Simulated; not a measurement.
# HfPbO3: further runs on the relaxed cell, part 2 of 2

This session takes HfPbO3 and sets out to compute bands, density of states and charges, locate the band edges and the effective masses, compare with the cell as listed and fit an equation of state.

DFT PBE, scalar-relativistic, plane waves, PAW. The steps go on from the part before.

**5. Back to the database's cell**

Input file input.yaml:

```yaml
crystal:
  lattice:
    - [4.155481, 0.0, 0.0]
    - [0.0, 4.155481, 0.0]
    - [0.0, 0.0, 4.155481]
  atoms:
    - { symbol: Hf, position: [0.5, 0.5, 0.5] }
    - { symbol: Pb, position: [0.0, 0.0, 0.0] }
    - { symbol: O, position: [0.0, 0.5, 0.5] }
    - { symbol: O, position: [0.5, 0.0, 0.5] }
    - { symbol: O, position: [0.5, 0.5, 0.0] }
basis:
  ecutwfc: 420
kpoints:
  mp_grid: { grid: [8, 8, 8] }
hamiltonian:
  xc: pbe
scf:
  occupations: { method: gaussian, width: 0.02 }
output:
  forces: true
  stress: true
  eigenvalues: true
  populations: true
```

Command:

```console
$ dft run input.yaml --threads 1 --pin off --max-ram 2560MiB --backend cpu --events-out ev --progress --plain --runs-dir out
```

The log of the run, shortened:

```text
Warning: RAYON_NUM_THREADS=1 ignored (pool sized by the plan → 1); use --threads N
[...]
Pseudopotentials: kind: paw
Pseudopotential: Hf, paw, valence charge 26, recommended cutoff 420 eV (normal), Hf.paw
Pseudopotential: Pb, paw, valence charge 14, recommended cutoff 420 eV (normal), Pb.paw
Pseudopotential: O, paw, valence charge 6, recommended cutoff 420 eV (normal), O.paw
Functional definition: PBE
[...]
Crystal: 5 atoms, lattice volume = 71.757 Å³
Basis set: ecut = 420 eV, 1365 PW (Γ), exchange–correlation on 60×60×60 points (8 copies of the dense FFT grid, shifted against one another)
Bands: 35, of which v1, the nominal top of the filled ones, is band 29 counted from 1 (28 counted from 0)
Symmetry: 48 space group operations
Space group: Pm-3m (ITA 221), of the structure as read, at distance tolerance 4.2e-5 Å
k-points: 35 of 512
[...]
SCF converged after 7 iterations
Free energy (F): -29335.020174 eV
[...]
E sigma→0 (E₀):  -29335.020174 eV
Fermi energy:    12.436896 eV
[...]
--- Forces (eV/Å), atoms counted from 1 ---
  atom   1  Hf     0.00000000    -0.00000000     0.00000000
  atom   2  Pb    -0.00000000     0.00000000    -0.00000000
  atom   3  O      0.00000000    -0.00000000    -0.00000000
  atom   4  O      0.00000000    -0.00000000    -0.00000000
  atom   5  O      0.00000000    -0.00000000    -0.00000000
[...]
--- Stress (GPa, compression-positive) ---
        1.241035       0.000000       0.000000
       -0.000000       1.241035       0.000000
        0.000000       0.000000       1.241035
  P = ⅓ Tr σ = 1.2410 GPa (12.410 kbar)
--- Band table (eV; the first three rows and the last of 35) ---
[...]
--- Löwdin populations: 5 sites ---
  site symbol       q [e]
     0     Hf     24.7021
     1     Pb     12.9662
     2      O      6.7207
     3      O      6.7207
     4      O      6.7207
  spilling = 0.002924 (of n_electrons = 58.000000)
```

Wall time 5.4 s (1 thread of Intel Xeon Platinum 8559C (Emerald Rapids), shared host); peak memory 0.51 GiB.

Site by site:

```
atom  Löwdin electrons
 Hf1             24.70
 Pb2             12.97
  O3              6.72
  O4              6.72
  O5              6.72
```

The Löwdin counts miss 0.17 of the 58 electrons, which the atomic orbitals do not span, so they are no charges.

**6. Point at V/V0 = 0.97**

input.yaml, as its differences from that of step 5:

```diff
@@ -2,5 +2,5 @@
   lattice:
-    - [4.155481, 0.0, 0.0]
-    - [0.0, 4.155481, 0.0]
-    - [0.0, 0.0, 4.155481]
+    - [4.1235069509, 0.0, 0.0]
+    - [0.0, 4.1235069509, 0.0]
+    - [0.0, 0.0, 4.1235069509]
   atoms:
@@ -23,2 +23 @@
   eigenvalues: true
-  populations: true
```

Command:

```console
$ dft run input.yaml --threads 1 --pin off --max-ram 2560MiB --backend cpu --events-out ev --progress --plain --runs-dir out
```

The log of the run, shortened:

```text
Warning: RAYON_NUM_THREADS=1 ignored (pool sized by the plan → 1); use --threads N
[...]
Pseudopotentials: kind: paw
Pseudopotential: Hf, paw, valence charge 26, recommended cutoff 420 eV (normal), Hf.paw
Pseudopotential: Pb, paw, valence charge 14, recommended cutoff 420 eV (normal), Pb.paw
Pseudopotential: O, paw, valence charge 6, recommended cutoff 420 eV (normal), O.paw
Functional definition: PBE
[...]
Crystal: 5 atoms, lattice volume = 70.113 Å³
Basis set: ecut = 420 eV, 1357 PW (Γ), exchange–correlation on 60×60×60 points (8 copies of the dense FFT grid, shifted against one another)
Bands: 35, of which v1, the nominal top of the filled ones, is band 29 counted from 1 (28 counted from 0)
Symmetry: 48 space group operations
Space group: Pm-3m (ITA 221), of the structure as read, at distance tolerance 4.1e-5 Å
k-points: 35 of 512
[...]
SCF iter   1: F=—  HF=-29334.988011 eV  |F-HF|=—  |Δ(HF+E_count)|=         —  Δρ=2.07e-3  dr2=5.58e-3  ethr=1.77e-3  ⟨swp⟩=6.7  Hψ=4755  notcnv=0
[...]
SCF iter   7: F=-29334.986962 eV  HF=-29334.986962 eV  |F-HF|=1.52e-8  |Δ(HF+E_count)|=   5.20e-9  Δρ=6.07e-6  dr2=1.79e-8  ethr=1.72e-10  ⟨swp⟩=7.1  Hψ=5104  notcnv=0
[...]
SCF converged after 7 iterations
Free energy (F): -29334.986962 eV
[...]
E sigma→0 (E₀):  -29334.986962 eV
Fermi energy:    12.840345 eV
[...]
--- Forces (eV/Å), atoms counted from 1 ---
  atom   1  Hf     0.00000000     0.00000000     0.00000000
  atom   2  Pb    -0.00000000    -0.00000000    -0.00000000
  atom   3  O      0.00000000    -0.00000000    -0.00000000
  atom   4  O     -0.00000000    -0.00000000    -0.00000000
  atom   5  O     -0.00000000    -0.00000000    -0.00000000
[...]
--- Stress (GPa, compression-positive) ---
        5.320163       0.000000       0.000000
       -0.000000       5.320163       0.000000
        0.000000       0.000000       5.320163
  P = ⅓ Tr σ = 5.3202 GPa (53.202 kbar)
--- Band table (eV; the first three rows and the last of 35) ---
[...]
```

Wall time 3.3 s (1 thread of Intel Xeon Platinum 8559C (Emerald Rapids), shared host); peak memory 0.52 GiB.

**7. Volume × 1.03**

input.yaml, as its differences from that of step 6:

```diff
@@ -2,5 +2,5 @@
   lattice:
-    - [4.1235069509, 0.0, 0.0]
-    - [0.0, 4.1235069509, 0.0]
-    - [0.0, 0.0, 4.1235069509]
+    - [4.2068325715, 0.0, 0.0]
+    - [0.0, 4.2068325715, 0.0]
+    - [0.0, 0.0, 4.2068325715]
   atoms:
@@ -23 +23,5 @@
   eigenvalues: true
+  write_density: true
+  write_potential: true
+  elf: true
+  volumetric_format: npy
```

Command:

```console
$ dft run input.yaml --threads 1 --pin off --max-ram 2560MiB --backend cpu --events-out ev --progress --plain --runs-dir out
```

The log of the run, shortened:

```text
[...]
SCF converged after 7 iterations
Free energy (F): -29334.991890 eV
[...]
E sigma→0 (E₀):  -29334.991890 eV
Fermi energy:    11.828418 eV
[...]
--- Forces (eV/Å), atoms counted from 1 ---
  atom   1  Hf    -0.00000000     0.00000000    -0.00000000
  atom   2  Pb    -0.00000000    -0.00000000     0.00000000
  atom   3  O      0.00000000    -0.00000000     0.00000000
  atom   4  O     -0.00000000    -0.00000000     0.00000000
  atom   5  O     -0.00000000    -0.00000000     0.00000000
[...]
--- Stress (GPa, compression-positive) ---
       -4.443989       0.000000       0.000000
        0.000000      -4.443989       0.000000
        0.000000       0.000000      -4.443989
  P = ⅓ Tr σ = -4.4440 GPa (-44.440 kbar)
--- Band table (eV; the first three rows and the last of 35) ---
[...]
```

Run time: 4.9 s. Hardware: 1 thread of Intel Xeon Platinum 8559C (Emerald Rapids), shared host; peak memory 0.53 GiB.

Density in a lattice plane of the grid's cell (edges 4.21 and 4.21 Å, at 0.500 of the third edge), which holds Hf and O.

Ten even steps from '0' (0.03 e/Å³) to '9' (35.50 e/Å³):
```
000000000011111000000000
000000000001110000000000
000000000000000000000000
000000000000000000000000
000000000000000000000000
000000000000000000000000
000000000011111000000000
110000000124442100000001
111000001247874210000011
211000001358985310000011
111000001247874210000011
110000000124442100000001
000000000011111000000000
000000000000000000000000
000000000000000000000000
000000000000000000000000
000000000000000000000000
000000000001110000000000
000000000011111000000000
000000000011211000000000
```
Columns run along the first of these edges and rows up along the second, over one cell in 24 and 20 even steps from the bottom left corner. Atoms in the plane (fractional): Hf at (0.50, 0.50), O at (0.00, 0.50), O at (0.50, 0.00).

ELF in the same plane.

Ten even steps from '0' (0.02) to '9' (0.85):
```
000013579986568997531000
000002478999899987420000
000001247899999874210000
221100123456665432100112
654321001122222110012345
887642001234543210024678
999863113678887631136899
899984225899999852248999
568985237999999973258986
248985247999899974258984
568985237999999973258986
899984225899999852248999
999863113678887631136899
887642001234543210024678
654321001122222110012345
221100123456665432100112
000001247899999874210000
000002478999899987420000
000013579986568997531000
000013689974247998631000
```
Columns run along the first of these edges and rows up along the second, over one cell in 24 and 20 even steps from the bottom left corner. Atoms in the plane (fractional): Hf at (0.50, 0.50), O at (0.00, 0.50), O at (0.50, 0.00).

Both are smooth fields of the valence electrons: close to the nuclei they are not physical.

Maxima of ELF outside the ion cores: 0.84 in the shell around O, 0.6 Å from O.

**8. Volume × 0.94**

input.yaml, as its differences from that of step 7:

```diff
@@ -2,5 +2,5 @@
   lattice:
-    - [4.2068325715, 0.0, 0.0]
-    - [0.0, 4.2068325715, 0.0]
-    - [0.0, 0.0, 4.2068325715]
+    - [4.0805506297, 0.0, 0.0]
+    - [0.0, 4.0805506297, 0.0]
+    - [0.0, 0.0, 4.0805506297]
   atoms:
@@ -23,5 +23 @@
   eigenvalues: true
-  write_density: true
-  write_potential: true
-  elf: true
-  volumetric_format: npy
```

Command:

```console
$ dft run input.yaml --threads 1 --pin off --max-ram 2560MiB --backend cpu --events-out ev --progress --plain --runs-dir out
```

The log of the run, shortened:

```text
Warning: RAYON_NUM_THREADS=1 ignored (pool sized by the plan → 1); use --threads N
[...]
Pseudopotentials: kind: paw
Pseudopotential: Hf, paw, valence charge 26, recommended cutoff 420 eV (normal), Hf.paw
Pseudopotential: Pb, paw, valence charge 14, recommended cutoff 420 eV (normal), Pb.paw
Pseudopotential: O, paw, valence charge 6, recommended cutoff 420 eV (normal), O.paw
Functional definition: PBE
[...]
Crystal: 5 atoms, lattice volume = 67.945 Å³
Basis set: ecut = 420 eV, 1357 PW (Γ), exchange–correlation on 60×60×60 points (8 copies of the dense FFT grid, shifted against one another)
Bands: 35, of which v1, the nominal top of the filled ones, is band 29 counted from 1 (28 counted from 0)
Symmetry: 48 space group operations
Space group: Pm-3m (ITA 221), of the structure as read, at distance tolerance 4.1e-5 Å
k-points: 35 of 512
[...]
SCF iter   1: F=—  HF=-29334.875177 eV  |F-HF|=—  |Δ(HF+E_count)|=         —  Δρ=2.35e-3  dr2=5.70e-3  ethr=1.77e-3  ⟨swp⟩=6.8  Hψ=4815  notcnv=0
[...]
SCF iter   7: F=-29334.874082 eV  HF=-29334.874082 eV  |F-HF|=1.03e-8  |Δ(HF+E_count)|=   4.55e-8  Δρ=4.78e-6  dr2=1.41e-8  ethr=1.72e-10  ⟨swp⟩=7.0  Hψ=5041  notcnv=0
[...]
SCF converged after 7 iterations
Free energy (F): -29334.874082 eV
[...]
E sigma→0 (E₀):  -29334.874082 eV
Fermi energy:    13.434080 eV
[...]
--- Forces (eV/Å), atoms counted from 1 ---
  atom   1  Hf     0.00000000    -0.00000000     0.00000000
  atom   2  Pb    -0.00000000     0.00000000     0.00000000
  atom   3  O      0.00000000    -0.00000000     0.00000000
  atom   4  O     -0.00000000    -0.00000000     0.00000000
  atom   5  O      0.00000000     0.00000000    -0.00000000
[...]
--- Stress (GPa, compression-positive) ---
       11.528140      -0.000000       0.000000
       -0.000000      11.528140       0.000000
        0.000000       0.000000      11.528140
  P = ⅓ Tr σ = 11.5281 GPa (115.281 kbar)
--- Band table (eV; the first three rows and the last of 35) ---
[...]
```

It took 4.1 s on 1 thread of Intel Xeon Platinum 8559C (Emerald Rapids), shared host; peak memory 0.52 GiB.

**9. The cell scaled to 1.06 of its volume**

input.yaml, as its differences from that of step 8:

```diff
@@ -2,5 +2,5 @@
   lattice:
-    - [4.0805506297, 0.0, 0.0]
-    - [0.0, 4.0805506297, 0.0]
-    - [0.0, 0.0, 4.0805506297]
+    - [4.2472853663, 0.0, 0.0]
+    - [0.0, 4.2472853663, 0.0]
+    - [0.0, 0.0, 4.2472853663]
   atoms:
```

Command:

```console
$ dft run input.yaml --threads 1 --pin off --max-ram 2560MiB --backend cpu --events-out ev --progress --plain --runs-dir out
```

The log of the run, shortened:

```text
[...]
SCF converged after 7 iterations
Free energy (F): -29334.905047 eV
[...]
E sigma→0 (E₀):  -29334.905047 eV
Fermi energy:    11.369477 eV
[...]
--- Forces (eV/Å), atoms counted from 1 ---
  atom   1  Hf     0.00000000    -0.00000000    -0.00000000
  atom   2  Pb    -0.00000000    -0.00000000     0.00000000
  atom   3  O      0.00000000    -0.00000000    -0.00000000
  atom   4  O     -0.00000000    -0.00000000     0.00000000
  atom   5  O      0.00000000     0.00000000    -0.00000000
[...]
--- Stress (GPa, compression-positive) ---
       -8.260296      -0.000000       0.000000
       -0.000000      -8.260296       0.000000
        0.000000       0.000000      -8.260296
  P = ⅓ Tr σ = -8.2603 GPa (-82.603 kbar)
--- Band table (eV; the first three rows and the last of 35) ---
[...]
```

Wall time 5.4 s (1 thread of Intel Xeon Platinum 8559C (Emerald Rapids), shared host); peak memory 0.52 GiB.

**10. The cell scaled to 0.91 of its volume**

input.yaml, as its differences from that of step 9:

```diff
@@ -2,5 +2,5 @@
   lattice:
-    - [4.2472853663, 0.0, 0.0]
-    - [0.0, 4.2472853663, 0.0]
-    - [0.0, 0.0, 4.2472853663]
+    - [4.0366703404, 0.0, 0.0]
+    - [0.0, 4.0366703404, 0.0]
+    - [0.0, 0.0, 4.0366703404]
   atoms:
```

Command:

```console
$ dft run input.yaml --threads 1 --pin off --max-ram 2560MiB --backend cpu --events-out ev --progress --plain --runs-dir out
```

The log of the run, shortened:

```text
[...]
SCF converged after 7 iterations
Free energy (F): -29334.670007 eV
[...]
E sigma→0 (E₀):  -29334.670007 eV
Fermi energy:    14.069719 eV
[...]
--- Forces (eV/Å), atoms counted from 1 ---
  atom   1  Hf     0.00000000     0.00000000     0.00000000
  atom   2  Pb    -0.00000000     0.00000000     0.00000000
  atom   3  O      0.00000000     0.00000000    -0.00000000
  atom   4  O     -0.00000000    -0.00000000     0.00000000
  atom   5  O      0.00000000     0.00000000    -0.00000000
[...]
--- Stress (GPa, compression-positive) ---
       18.831271       0.000000       0.000000
       -0.000000      18.831271       0.000000
        0.000000       0.000000      18.831271
  P = ⅓ Tr σ = 18.8313 GPa (188.313 kbar)
--- Band table (eV; the first three rows and the last of 35) ---
[...]
```

It took 3.9 s on 1 thread of Intel Xeon Platinum 8559C (Emerald Rapids), shared host; peak memory 0.5 GiB.

**11. Point at V/V0 = 1.10**

input.yaml, as its differences from that of step 10:

```diff
@@ -2,5 +2,5 @@
   lattice:
-    - [4.0366703404, 0.0, 0.0]
-    - [0.0, 4.0366703404, 0.0]
-    - [0.0, 0.0, 4.0366703404]
+    - [4.3000520706, 0.0, 0.0]
+    - [0.0, 4.3000520706, 0.0]
+    - [0.0, 0.0, 4.3000520706]
   atoms:
```

Command:

```console
$ dft run input.yaml --threads 1 --pin off --max-ram 2560MiB --backend cpu --events-out ev --progress --plain --runs-dir out
```

The log of the run, shortened:

```text
Warning: RAYON_NUM_THREADS=1 ignored (pool sized by the plan → 1); use --threads N
[...]
Pseudopotentials: kind: paw
Pseudopotential: Hf, paw, valence charge 26, recommended cutoff 420 eV (normal), Hf.paw
Pseudopotential: Pb, paw, valence charge 14, recommended cutoff 420 eV (normal), Pb.paw
Pseudopotential: O, paw, valence charge 6, recommended cutoff 420 eV (normal), O.paw
Functional definition: PBE
[...]
Crystal: 5 atoms, lattice volume = 79.510 Å³
Basis set: ecut = 420 eV, 1551 PW (Γ), exchange–correlation on 60×60×60 points (8 copies of the dense FFT grid, shifted against one another)
Bands: 35, of which v1, the nominal top of the filled ones, is band 29 counted from 1 (28 counted from 0)
Symmetry: 48 space group operations
Space group: Pm-3m (ITA 221), of the structure as read, at distance tolerance 4.3e-5 Å
k-points: 35 of 512
[...]
SCF iter   1: F=—  HF=-29334.717576 eV  |F-HF|=—  |Δ(HF+E_count)|=         —  Δρ=1.78e-3  dr2=8.00e-3  ethr=1.77e-3  ⟨swp⟩=6.5  Hψ=4713  notcnv=0
[...]
SCF iter   7: F=-29334.716634 eV  HF=-29334.716634 eV  |F-HF|=5.41e-9  |Δ(HF+E_count)|=   1.27e-7  Δρ=1.03e-5  dr2=7.53e-8  ethr=1.72e-10  ⟨swp⟩=7.2  Hψ=4684  notcnv=0
[...]
SCF converged after 7 iterations
Free energy (F): -29334.716634 eV
[...]
E sigma→0 (E₀):  -29334.716634 eV
Fermi energy:    10.795438 eV
[...]
--- Forces (eV/Å), atoms counted from 1 ---
  atom   1  Hf     0.00000000    -0.00000000    -0.00000000
  atom   2  Pb     0.00000000     0.00000000     0.00000000
  atom   3  O      0.00000000     0.00000000     0.00000000
  atom   4  O      0.00000000    -0.00000000     0.00000000
  atom   5  O      0.00000000     0.00000000    -0.00000000
[...]
--- Stress (GPa, compression-positive) ---
      -12.478710      -0.000000       0.000000
        0.000000     -12.478710       0.000000
        0.000000       0.000000     -12.478710
  P = ⅓ Tr σ = -12.4787 GPa (-124.787 kbar)
--- Band table (eV; the first three rows and the last of 35) ---
[...]
```

Run time: 3.3 s. Hardware: 1 thread of Intel Xeon Platinum 8559C (Emerald Rapids), shared host; peak memory 0.51 GiB.

**12. Point at V/V0 = 0.88**

input.yaml, as its differences from that of step 11:

```diff
@@ -2,5 +2,5 @@
   lattice:
-    - [4.3000520706, 0.0, 0.0]
-    - [0.0, 4.3000520706, 0.0]
-    - [0.0, 0.0, 4.3000520706]
+    - [3.991814735, 0.0, 0.0]
+    - [0.0, 3.991814735, 0.0]
+    - [0.0, 0.0, 3.991814735]
   atoms:
```

Command:

```console
$ dft run input.yaml --threads 1 --pin off --max-ram 2560MiB --backend cpu --events-out ev --progress --plain --runs-dir out
```

The log of the run, shortened:

```text
Warning: RAYON_NUM_THREADS=1 ignored (pool sized by the plan → 1); use --threads N
[...]
Pseudopotentials: kind: paw
Pseudopotential: Hf, paw, valence charge 26, recommended cutoff 420 eV (normal), Hf.paw
Pseudopotential: Pb, paw, valence charge 14, recommended cutoff 420 eV (normal), Pb.paw
Pseudopotential: O, paw, valence charge 6, recommended cutoff 420 eV (normal), O.paw
Functional definition: PBE
[...]
Crystal: 5 atoms, lattice volume = 63.608 Å³
Basis set: ecut = 420 eV, 1237 PW (Γ), exchange–correlation on 54×54×54 points (8 copies of the dense FFT grid, shifted against one another)
Bands: 35, of which v1, the nominal top of the filled ones, is band 29 counted from 1 (28 counted from 0)
Symmetry: 48 space group operations
Space group: Pm-3m (ITA 221), of the structure as read, at distance tolerance 4.0e-5 Å
k-points: 35 of 512
[...]
SCF iter   1: F=—  HF=-29334.358733 eV  |F-HF|=—  |Δ(HF+E_count)|=         —  Δρ=3.13e-3  dr2=7.23e-3  ethr=1.77e-3  ⟨swp⟩=6.7  Hψ=4805  notcnv=0
[...]
SCF iter   7: F=-29334.358540 eV  HF=-29334.358540 eV  |F-HF|=1.39e-8  |Δ(HF+E_count)|=   8.69e-8  Δρ=4.50e-6  dr2=1.56e-8  ethr=1.72e-10  ⟨swp⟩=6.8  Hψ=5011  notcnv=0
[...]
SCF converged after 7 iterations
Free energy (F): -29334.358540 eV
[...]
E sigma→0 (E₀):  -29334.358540 eV
Fermi energy:    14.750260 eV
[...]
--- Forces (eV/Å), atoms counted from 1 ---
  atom   1  Hf     0.00000000     0.00000000     0.00000000
  atom   2  Pb    -0.00000000    -0.00000000    -0.00000000
  atom   3  O      0.00000000     0.00000000     0.00000000
  atom   4  O     -0.00000000    -0.00000000    -0.00000000
  atom   5  O      0.00000000    -0.00000000     0.00000000
[...]
--- Stress (GPa, compression-positive) ---
       27.436355       0.000000       0.000000
       -0.000000      27.436355       0.000000
        0.000000       0.000000      27.436355
  P = ⅓ Tr σ = 27.4364 GPa (274.364 kbar)
--- Band table (eV; the first three rows and the last of 35) ---
[...]
```

Wall time 2.8 s (1 thread of Intel Xeon Platinum 8559C (Emerald Rapids), shared host); peak memory 0.5 GiB.

**13. Fit of the equation of state**

```
volume (Å³/atom)  energy above the lowest point (meV/atom)  pressure (GPa)  gap on the mesh (eV)
          12.722                                     132.8           27.44                  2.48
          13.155                                      70.5           18.83                  2.48
          13.589                                      29.7           11.53                  2.48
          14.023                                       7.1            5.32                  2.47
          14.456                                       0.0            0.04                  2.39
          14.890                                       6.1           -4.44                  2.30
          15.324                                      23.5           -8.26                  2.22
          15.902                                      61.1          -12.48                  2.11
```

**14. Outcome**

The summary covers parts 1 to 2.

| quantity | value |
| --- | --- |
| gap | 2.39 eV, indirect on the path |
| Bader charges | Hf +2.62, Pb +1.34, O -1.32 e |
| gap over the zone | 2.39 eV, indirect |
| valence top, conduction bottom (fractional k) | (0.000, 0.500, 0.500), (0.000, 0.000, 0.500) |
| hole masses | 0.87 to 2.84 m0 along the directions sampled |
| electron masses | 0.20 to 0.34 m0 along the directions sampled |
| listed cell | 0.4 meV/atom above the relaxed cell, 1.2 GPa, gap 2.42 eV |
| equilibrium volume of the fit | 14.46 Å³/atom |
| bulk modulus | 162 GPa |
| its pressure derivative | 4.4 |

The gap is 2.39 eV, with the valence top at M and the conduction bottom at X on the path. Of the projected weight, the top eV of the valence band is O 2p (93 %), and the lowest eV of the conduction band Pb 6p (74 %). Bader charges of up to 2.6 e point to polar bonding. Electron masses come out at 0.20 to 0.34 and hole masses at 0.87 to 2.84 m0. These cover the sampled directions only. The listed cell costs 0.4 meV/atom and carries a pressure of 1.2 GPa at this level. The fit puts the minimum at 14.46 Å³/atom with B = 162 GPa and B' = 4.4. The gap on the mesh goes from 2.48 eV at the smallest volume to 2.11 eV at the largest. These runs have no spin-orbit coupling; with Hf, Pb it would split and shift bands.
